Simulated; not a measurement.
# BW: response to strain, displacements and fields, part 2 of 2

This session takes BW and sets out to tighten the relaxation for response calculations, compute the phonons at Γ and, if it has a gap, its response to an electric field, read the electric field gradients at the nuclei and compute the elastic constants.

DFT PBE, scalar-relativistic, plane waves, PAW.

## Step 5: Strained cells: the elastic tensor

input.yaml reads:

```yaml
crystal:
  lattice:
    - [1.5903924704, -4.2578145791, 0.0]
    - [1.5903924704, 4.2578145791, 0.0]
    - [0.0, 0.0, 3.1012588037]
  atoms:
    - { symbol: B, position: [0.5609453429, 0.4390546571, 0.25] }
    - { symbol: B, position: [0.4390546571, 0.5609453429, 0.75] }
    - { symbol: W, position: [0.8556006337, 0.1443993663, 0.25] }
    - { symbol: W, position: [0.1443993663, 0.8556006337, 0.75] }
basis:
  ecutwfc: 420
kpoints:
  mp_grid: { grid: [14, 14, 14] }
hamiltonian:
  xc: pbe
scf:
  occupations: { method: fermi_dirac, width: 0.15 }
output:
  forces: true
  stress: true
  eigenvalues: true
elastic:
  mode: relaxed_ion
  amplitude: 0.005
  stencil: two_point
```

Launch:

```bash
dft run input.yaml --threads 1 --pin off --max-ram 3072MiB --backend cpu --events-out ev --progress --plain --runs-dir out
```

The program printed:

```text
Warning: RAYON_NUM_THREADS=1 ignored (pool sized by the plan → 1); use --threads N
band count auto-derived: 23 (N_el = 34.0; filled up to band 17; 21 by the electrons, moments and atoms)
Engine: dft, aarch64-unknown-linux-gnu
Pseudopotentials: kind: paw
Pseudopotential: B, paw, valence charge 3, recommended cutoff 420 eV (normal), B.paw
Pseudopotential: W, paw, valence charge 14, recommended cutoff 420 eV (normal), W.paw
Functional definition: PBE
  parameter kappa = 0.804
  parameter beta = 0.06672455060314922
  exchange = pbe_x(kappa = kappa, mu = beta*pi^2/3)
  correlation = pbe_c(beta = beta)
Crystal: 4 atoms, lattice volume = 42.001 Å³
Basis set: ecut = 420 eV, 813 PW (Γ), exchange–correlation on 64×64×48 points (8 copies of the dense FFT grid, shifted against one another)
Bands: 23, of which v1, the nominal top of the filled ones, is band 17 counted from 1 (16 counted from 0)
Symmetry: 8 space group operations
Space group: Cmcm (ITA 63), of the structure as read, at distance tolerance 3.5e-5 Å
k-points: 456 of 2744
Non-local potential: B, projectors of the file, l = 0: 2, l = 1: 2, l = 2: 1
Non-local potential: W, projectors of the file, l = 0: 3, l = 1: 2, l = 2: 2, l = 3: 1
PAW form: soft (Blöchl's): semilocal exchange-correlation on the pseudo side does not see the compensation charge
PAW one-centre angular grid: B, 110 points (default); XC on 64 Gauss nodes
PAW one-centre angular grid: W, 590 points (default); XC on 64 Gauss nodes
Initial density: superposition of atomic densities (neutral atoms: chi_scale 0, normalization atom), corrected by the library's trained network
Initial wavefunctions: pseudopotential atomic-orbital guess
Functional: x = pbe(κ = 0.804, μ = 0.2195149727645171), c = pbe(β = 0.06672455060314922)
SCF iter   1: F=—  HF=-21082.973553 eV  |F-HF|=—  |Δ(HF+E_count)|=         —  Δρ=3.85e-3  dr2=5.89e-3  ethr=1.77e-3  ⟨swp⟩=5.0  Hψ=48836  notcnv=0
preconditioner: auto → Kerker (q_TF=auto, 2.634 Å⁻¹)  [metal: Δε(μ)=0.002 eV  Ē_g=8.412 eV  σ=0.150 eV  W_gap=0.00  n_scr=12 (ndim 8)  ℏωp=24.3 eV  f_vac=0.000  D(μ)=1.61/eV (n_scr^D=12)]
SCF iter   2: F=—  HF=-21082.972948 eV  |F-HF|=—  |Δ(HF+E_count)|=   6.05e-4  Δρ=2.14e-3  dr2=1.84e-3  ethr=1.73e-5  ⟨swp⟩=1.0  Hψ=14141  notcnv=0
SCF iter   3: F=—  HF=-21082.972712 eV  |F-HF|=—  |Δ(HF+E_count)|=   2.36e-4  Δρ=2.06e-4  dr2=1.62e-5  ethr=5.40e-6  ⟨swp⟩=2.0  Hψ=13751  notcnv=0
SCF iter   4: F=—  HF=-21082.972708 eV  |F-HF|=—  |Δ(HF+E_count)|=   4.71e-6  Δρ=3.45e-5  dr2=2.29e-7  ethr=4.76e-8  ⟨swp⟩=2.0  Hψ=14676  notcnv=0
SCF iter   5: F=—  HF=-21082.972709 eV  |F-HF|=—  |Δ(HF+E_count)|=   1.28e-6  Δρ=6.57e-6  dr2=1.37e-8  ethr=6.73e-10  ⟨swp⟩=2.5  Hψ=17004  notcnv=0
SCF iter   6: F=—  HF=-21082.972709 eV  |F-HF|=—  |Δ(HF+E_count)|=   1.05e-9  Δρ=7.84e-7  dr2=1.84e-10  ethr=4.03e-11  ⟨swp⟩=2.2  Hψ=14624  notcnv=0
SCF iter   7: F=—  HF=-21082.972709 eV  |F-HF|=—  |Δ(HF+E_count)|=  3.27e-11  Δρ=1.29e-7  dr2=4.57e-12  ethr=5.41e-13 (applied; sched 1.00e-12)  ⟨swp⟩=2.3  Hψ=16120  notcnv=0
SCF iter   8: F=-21082.972709 eV  HF=-21082.972709 eV  |F-HF|=3.64e-12  |Δ(HF+E_count)|=  1.09e-11  Δρ=1.74e-8  dr2=9.56e-14  ethr=1.00e-12  ⟨swp⟩=3.3  Hψ=45224  notcnv=0
the search or the solves at the SCF's close seem to have found levels that the self-consistency loop had missed (the run counts 1). By its estimate they hold under 1e-12 electrons; where the run keeps them, the occupations were computed again with them
SCF 1 converged in 8 iterations: F = -21082.972709 eV  dr2 = 9.56e-14
relax step   1: F+E_penalty+E_count = -21082.97270895 eV  Δ(F+E_penalty+E_count) = +0.000e0 eV  max|allowed force component| = 2.147e-4 eV/Å  Δτ_max = 0.0000 Å  (8 SCF iters, accepted)
[... from here on, the SCF cycles and remarks between the steps are left out, and one step in 2 is shown ...]
relax step   2: F+E_penalty+E_count = -21082.97270895 eV  Δ(F+E_penalty+E_count) = -2.423e-9 eV  max|allowed force component| = 1.344e-4 eV/Å  Δτ_max = 0.0000 Å  (10 SCF iters, accepted)
relax step   4: F+E_penalty+E_count = -21082.97270895 eV  Δ(F+E_penalty+E_count) = -4.256e-10 eV  max|allowed force component| = 2.270e-6 eV/Å  Δτ_max = 0.0000 Å  (9 SCF iters, accepted)
relax step   2: F+E_penalty+E_count = -21082.97094826 eV  Δ(F+E_penalty+E_count) = -1.235e-5 eV  max|allowed force component| = 4.747e-4 eV/Å  Δτ_max = 0.0007 Å  (6 SCF iters, accepted)
relax step   1: F+E_penalty+E_count = -21082.97098355 eV  Δ(F+E_penalty+E_count) = +0.000e0 eV  max|allowed force component| = 1.650e-2 eV/Å  Δτ_max = 0.0000 Å  (9 SCF iters, accepted)
relax step   3: F+E_penalty+E_count = -21082.97099603 eV  Δ(F+E_penalty+E_count) = -3.820e-9 eV  max|allowed force component| = 6.458e-8 eV/Å  Δτ_max = 0.0000 Å  (9 SCF iters, accepted)
relax step   2: F+E_penalty+E_count = -21082.97100666 eV  Δ(F+E_penalty+E_count) = -6.362e-5 eV  max|allowed force component| = 1.591e-3 eV/Å  Δτ_max = 0.0020 Å  (7 SCF iters, accepted)
relax step   1: F+E_penalty+E_count = -21082.97099935 eV  Δ(F+E_penalty+E_count) = +0.000e0 eV  max|allowed force component| = 2.604e-2 eV/Å  Δτ_max = 0.0000 Å  (9 SCF iters, accepted)
relax step   3: F+E_penalty+E_count = -21082.97106778 eV  Δ(F+E_penalty+E_count) = -2.451e-7 eV  max|allowed force component| = 8.530e-6 eV/Å  Δτ_max = 0.0001 Å  (10 SCF iters, accepted)
relax step   2: F+E_penalty+E_count = -21082.97087903 eV  Δ(F+E_penalty+E_count) = -8.358e-6 eV  max|allowed force component| = 6.725e-4 eV/Å  Δτ_max = 0.0008 Å  (6 SCF iters, accepted)
relax step   1: F+E_penalty+E_count = -21082.97091850 eV  Δ(F+E_penalty+E_count) = +0.000e0 eV  max|allowed force component| = 9.197e-3 eV/Å  Δτ_max = 0.0000 Å  (9 SCF iters, accepted)
relax step   3: F+E_penalty+E_count = -21082.97092768 eV  Δ(F+E_penalty+E_count) = -1.644e-8 eV  max|allowed force component| = 4.183e-7 eV/Å  Δτ_max = 0.0000 Å  (9 SCF iters, accepted)
relax step   2: F+E_penalty+E_count = -21082.97203043 eV  Δ(F+E_penalty+E_count) = -1.320e-5 eV  max|allowed force component| = 3.289e-3 eV/Å  Δτ_max = 0.0008 Å  (7 SCF iters, accepted)
relax step   4: F+E_penalty+E_count = -21082.97203109 eV  Δ(F+E_penalty+E_count) = -1.159e-7 eV  max|allowed force component| = 1.140e-6 eV/Å  Δτ_max = 0.0001 Å  (9 SCF iters, accepted)
relax step   2: F+E_penalty+E_count = -21082.97203107 eV  Δ(F+E_penalty+E_count) = -1.384e-5 eV  max|allowed force component| = 4.797e-4 eV/Å  Δτ_max = 0.0008 Å  (7 SCF iters, accepted)
relax step   4: F+E_penalty+E_count = -21082.97203109 eV  Δ(F+E_penalty+E_count) = -1.877e-9 eV  max|allowed force component| = 6.540e-6 eV/Å  Δτ_max = 0.0000 Å  (9 SCF iters, accepted)
relax step   2: F+E_penalty+E_count = -21082.97190843 eV  Δ(F+E_penalty+E_count) = -1.449e-8 eV  max|allowed force component| = 1.859e-5 eV/Å  Δτ_max = 0.0000 Å  (9 SCF iters, accepted)
relax step   2: F+E_penalty+E_count = -21082.97190842 eV  Δ(F+E_penalty+E_count) = -9.099e-9 eV  max|allowed force component| = 2.611e-4 eV/Å  Δτ_max = 0.0000 Å  (9 SCF iters, accepted)
relax step   4: F+E_penalty+E_count = -21082.97190843 eV  Δ(F+E_penalty+E_count) = -1.270e-9 eV  max|allowed force component| = 4.356e-7 eV/Å  Δτ_max = 0.0000 Å  (9 SCF iters, accepted)
relax step   2: F+E_penalty+E_count = -21082.97196974 eV  Δ(F+E_penalty+E_count) = -1.602e-6 eV  max|allowed force component| = 1.640e-3 eV/Å  Δτ_max = 0.0003 Å  (10 SCF iters, accepted)
relax step   4: F+E_penalty+E_count = -21082.97196998 eV  Δ(F+E_penalty+E_count) = -1.062e-9 eV  max|allowed force component| = 6.197e-5 eV/Å  Δτ_max = 0.0000 Å  (9 SCF iters, accepted)
relax step   1: F+E_penalty+E_count = -21082.97196814 eV  Δ(F+E_penalty+E_count) = +0.000e0 eV  max|allowed force component| = 4.548e-3 eV/Å  Δτ_max = 0.0000 Å  (8 SCF iters, accepted)
relax step   3: F+E_penalty+E_count = -21082.97196998 eV  Δ(F+E_penalty+E_count) = -2.373e-7 eV  max|allowed force component| = 1.143e-4 eV/Å  Δτ_max = 0.0001 Å  (10 SCF iters, accepted)
relax step   5: F+E_penalty+E_count = -21082.97196998 eV  Δ(F+E_penalty+E_count) = -2.328e-10 eV  max|allowed force component| = 4.511e-6 eV/Å  Δτ_max = 0.0000 Å  (9 SCF iters, accepted)
[... 16 lines left out ...]
SCF 59 converged in 11 iterations: F = -21082.971970 eV  dr2 = 6.90e-20
SCF converged after 11 iterations
Free energy (F): -21082.972709 eV
Harris-Foulkes:  -21082.972709 eV  (|F-HF|=3.64e-12)
Internal energy: -21082.854900 eV  (E = F + TS)
E sigma→0 (E₀):  -21082.913805 eV
Entropy (-TS):   -0.117809 eV (-29.452 meV/atom)
Fermi energy:    21.471225 eV
--- Per-component energies (eV) ---
  E_band       = -133.434822
  E_kinetic    = 1004.986274
  E_local      = -1304.123158  (includes V_loc(G=0)·N_el)
  E_nonlocal   = 22.050935
  E_hartree    = 478.950122
  E_xc         = -601.310430
  E_vxc        = -558.115094  (∫ρ·V_xc dr)
  E_paw        = -17282.545806  (= ΣΔE_a)
  E_vpaw       = -256.133900  (= ΣTr[D̂ρ^β])
  E_aug_tail   = -0.000122  (compensation charges beyond the density's cutoff)
  E_ewald      = -3400.862715
  E_smearing   = -0.117809  (= −TS)
  E_closure    = 0.000000  (closes the sum)
  Σ components = -21082.972709   (vs F -21082.972709, Δ=0.00e0)
--- Forces (eV/Å), atoms counted from 1 ---
  atom   1  B      0.00000000     0.00000042     0.00000000
  atom   2  B      0.00000000    -0.00000042     0.00000000
  atom   3  W      0.00000000    -0.00000227     0.00000000
  atom   4  W      0.00000000     0.00000227     0.00000000
  max |Σ_I F_I| component: 0.00e0 eV/Å
--- Stress (GPa, compression-positive) ---
        0.001391       0.000000       0.000000
        0.000000       0.000361       0.000000
        0.000000       0.000000       0.002793
  P = ⅓ Tr σ = 0.0015 GPa (0.015 kbar)
--- Band table (eV; the first three rows and the last of 456) ---
  k-point 0: bands = ["-53.1137", "-53.0140", "-17.7862", "-17.4247", "-17.4139", "-17.2086", "-17.0320", "-17.0104", "7.3514", "12.5578", "16.0501", "16.4392", "16.7833", "16.9981", "18.6996", "20.1787", "20.7647", "21.4782", "22.6026", "22.6119", "23.7129", "25.4371", "25.5659"]
  k-point 1: bands = ["-53.1119", "-53.0147", "-17.7760", "-17.4252", "-17.4205", "-17.2097", "-17.0519", "-17.0179", "7.4385", "12.6408", "15.8233", "16.5092", "16.7226", "17.0926", "18.6052", "19.9237", "20.7500", "21.5768", "22.5423", "22.6368", "23.6655", "25.6963", "25.9237"]
  k-point 2: bands = ["-53.1065", "-53.0167", "-17.7461", "-17.4559", "-17.4081", "-17.2131", "-17.1078", "-17.0402", "7.6941", "12.8750", "15.2631", "16.5668", "16.7041", "17.2912", "18.3295", "19.2860", "20.7629", "21.8514", "22.5245", "22.7408", "23.6027", "25.9482", "27.0314"]
  k-point 455: bands = ["-53.0517", "-53.0517", "-17.8233", "-17.8233", "-17.2856", "-17.2856", "-17.0644", "-17.0644", "10.9402", "10.9402", "15.5283", "15.5283", "17.5325", "17.5325", "18.2146", "18.2146", "20.3339", "20.3339", "21.5030", "21.5030", "24.0087", "24.0087", "30.3972"]
--- Elastic constants: 6 strain directions × 2 members + reference (group order 8) ---
  dense FFT box of the reference and of every strained cell: 32×32×24
  strains applied: 11, 22, 33, 23, 13, 12; error gains: componentwise 1.00 (the most a stress slope's error grows in a printed constant), spectral 1.00 (1 for all six strains in a standard setting)
  reference relaxed by the batch: 4 steps; max|allowed force component| 2.15e-4 eV/Å at the deck's positions, 2.27e-6 at the last accepted step, 2.27e-6 by the solve of record
  largest displacement 1.8e-5 Å; the constants are those of the deck's cell at these positions:
  atoms:
    - { symbol: B, position: [0.5609432562448736, 0.4390567437551264, 0.25] }
    - { symbol: B, position: [0.4390567437551264, 0.5609432562448736, 0.7499999999999999] }
    - { symbol: W, position: [0.855600301684732, 0.14439969831526778, 0.25] }
    - { symbol: W, position: [0.14439969831526778, 0.855600301684732, 0.7499999999999999] }
  C = ∂σ_k/∂η_j (tension-positive GPa; Voigt order 11 22 33 23 13 12):
       530.302    255.474    219.251      0.000      0.000      0.000
       255.518    510.353    253.114      0.000      0.000      0.000
       219.250    253.053    550.703      0.000      0.000      0.000
         0.000      0.000      0.000    206.750      0.000      0.000
         0.000      0.000      0.000      0.000    244.504      0.000
         0.000      0.000      0.000      0.000      0.000    224.572
  reference stress σ⁰ (GPa):     -0.001     -0.000     -0.003     -0.000     -0.000     -0.000
  C* (energy form; C + prestress term) asymmetry max|C*_kj − C*_jk| = 6.316e-2 GPa — a small one proves nothing (zero by symmetry where the batch's group is 432, −43m or m−3m); a large one is finite-difference/SCF noise where every solve meets its electron count
  moduli (Voigt/Reuss/Hill, GPa): K = 338.56/338.49/338.53   G = 192.73/181.98/187.35   E = 474.52   ν = 0.266
  mechanically stable: yes (min eigenvalue of sym C = 206.75 GPa)
  the stresses are not corrected for the forces that the relaxations left standing (`elastic.f_tol`)
  strain η (Voigt 11):  stress-route row diagonal C_11 = 530.30 GPa, energy-path curvature d²(F+E_count+ΔE)/dδ²/Ω₀ = 530.26 GPa
         δ    σ_11 (GPa)             F (eV)   n_scf  n_hpsi   n_pw
    -5.000e-3      -2.7083      -21082.9709483      11  192151    833   relax 3 steps, max|allowed force component| 7.38e-6 eV/Å
     5.000e-3       2.5947      -21082.9709960      11  192385    846   relax 3 steps, max|allowed force component| 6.46e-8 eV/Å
  strain η (Voigt 22):  stress-route row diagonal C_22 = 510.35 GPa, energy-path curvature d²(F+E_count+ΔE)/dδ²/Ω₀ = 510.28 GPa
         δ    σ_22 (GPa)             F (eV)   n_scf  n_hpsi   n_pw
    -5.000e-3      -2.6217      -21082.9710069      11  191720    834   relax 3 steps, max|allowed force component| 3.43e-5 eV/Å
     5.000e-3       2.4818      -21082.9710678      11  192510    842   relax 3 steps, max|allowed force component| 8.53e-6 eV/Å
  strain η (Voigt 33):  stress-route row diagonal C_33 = 550.70 GPa, energy-path curvature d²(F+E_count+ΔE)/dδ²/Ω₀ = 550.64 GPa
         δ    σ_33 (GPa)             F (eV)   n_scf  n_hpsi   n_pw
    -5.000e-3      -2.8069      -21082.9708791      11  190202    834   relax 3 steps, max|allowed force component| 7.46e-7 eV/Å
     5.000e-3       2.7001      -21082.9709277      11  192660    840   relax 3 steps, max|allowed force component| 4.18e-7 eV/Å
  strain η (Voigt 23):  stress-route row diagonal C_44 = 206.75 GPa, energy-path curvature d²(F+E_count+ΔE)/dδ²/Ω₀ = 206.76 GPa
         δ    σ_23 (GPa)             F (eV)   n_scf  n_hpsi   n_pw
    -5.000e-3      -1.0337      -21082.9720311      11  314206    837   relax 4 steps, max|allowed force component| 1.14e-6 eV/Å
     5.000e-3       1.0337      -21082.9720311      11  314054    837   relax 4 steps, max|allowed force component| 6.54e-6 eV/Å
  strain η (Voigt 13):  stress-route row diagonal C_55 = 244.50 GPa, energy-path curvature d²(F+E_count+ΔE)/dδ²/Ω₀ = 244.51 GPa
         δ    σ_13 (GPa)             F (eV)   n_scf  n_hpsi   n_pw
    -5.000e-3      -1.2225      -21082.9719084      11  314055    836   relax 2 steps, max|allowed force component| 1.86e-5 eV/Å
     5.000e-3       1.2225      -21082.9719084      11  314596    836   relax 4 steps, max|allowed force component| 4.36e-7 eV/Å
  strain η (Voigt 12):  stress-route row diagonal C_66 = 224.57 GPa, energy-path curvature d²(F+E_count+ΔE)/dδ²/Ω₀ = 224.58 GPa
         δ    σ_12 (GPa)             F (eV)   n_scf  n_hpsi   n_pw
    -5.000e-3      -1.1229      -21082.9719700      11  337058    836   relax 5 steps, max|allowed force component| 4.51e-6 eV/Å
     5.000e-3       1.1229      -21082.9719700      11  336963    836   relax 5 steps, max|allowed force component| 4.51e-6 eV/Å
```

It took 30 min on 1 thread of Arm Neoverse V1, shared host; peak memory 0.96 GiB.

Derived from the tensor and the density, 15.391 g/cm³, with v_l = √((B+4G/3)/ρ), v_t = √(G/ρ), v_m = [(2/v_t³+1/v_l³)/3]^(−1/3) and Θ = (ħ/k_B)·v_m·(6π²n/V)^(1/3):

| quantity | value |
| --- | --- |
| bulk modulus B | 338.5 GPa |
| shear modulus G | 187.4 GPa |
| B/G | 1.81 |
| universal anisotropy index | 0.30 |
| sound speeds v_l, v_t | 6183, 3489 m/s |
| Debye temperature Θ | 528 K |

Young's modulus by Cartesian direction:

| direction | E (GPa) |
| --- | --- |
| (1, 0, 0) | 382 |
| (0, 1, 0) | 340 |
| (0, 0, 1) | 404 |
| (1, 1, 0) | 503 |
| (1, 0, 1) | 497 |
| (0, 1, 1) | 478 |
| (1, 1, 1) | 551 |

## Step 6: Summary of results

What follows sums up all 2 parts.

| quantity | value |
| --- | --- |
| optical modes at Γ | 151 to 650 cm⁻¹ |
| largest V_zz, in size | 4.88 ×10²¹ V/m² at W |
| C11, C12, C44 (relaxed-ion) | 530, 255, 207 GPa |
| C33, C13, C66 (relaxed-ion) | 551, 219, 225 GPa |
| B, G, E (Hill) (relaxed-ion) | 339, 187, 475 GPa |
| Poisson ratio (relaxed-ion) | 0.27 |
| Debye temperature | 528 K |

**Reading.** No zone-centre mode is imaginary. That tests stability at Γ alone. W3 feels the strongest gradient, 4.88 ×10²¹ V/m². η reaches 0.63, at a site without such an axis as would force it to zero. Spin-orbit coupling is left out, which matters for gradients at heavy nuclei. It is stable against strain: the least eigenvalue of C is 207 GPa. By Pugh's rule of thumb B/G = 1.81 (over 1.75) points to a ductile solid; Young's modulus ranges from about 340 to 552 GPa with direction. Spin-orbit coupling is left out for W. In a metal such response values depend on mesh and smearing, which were not converged here.
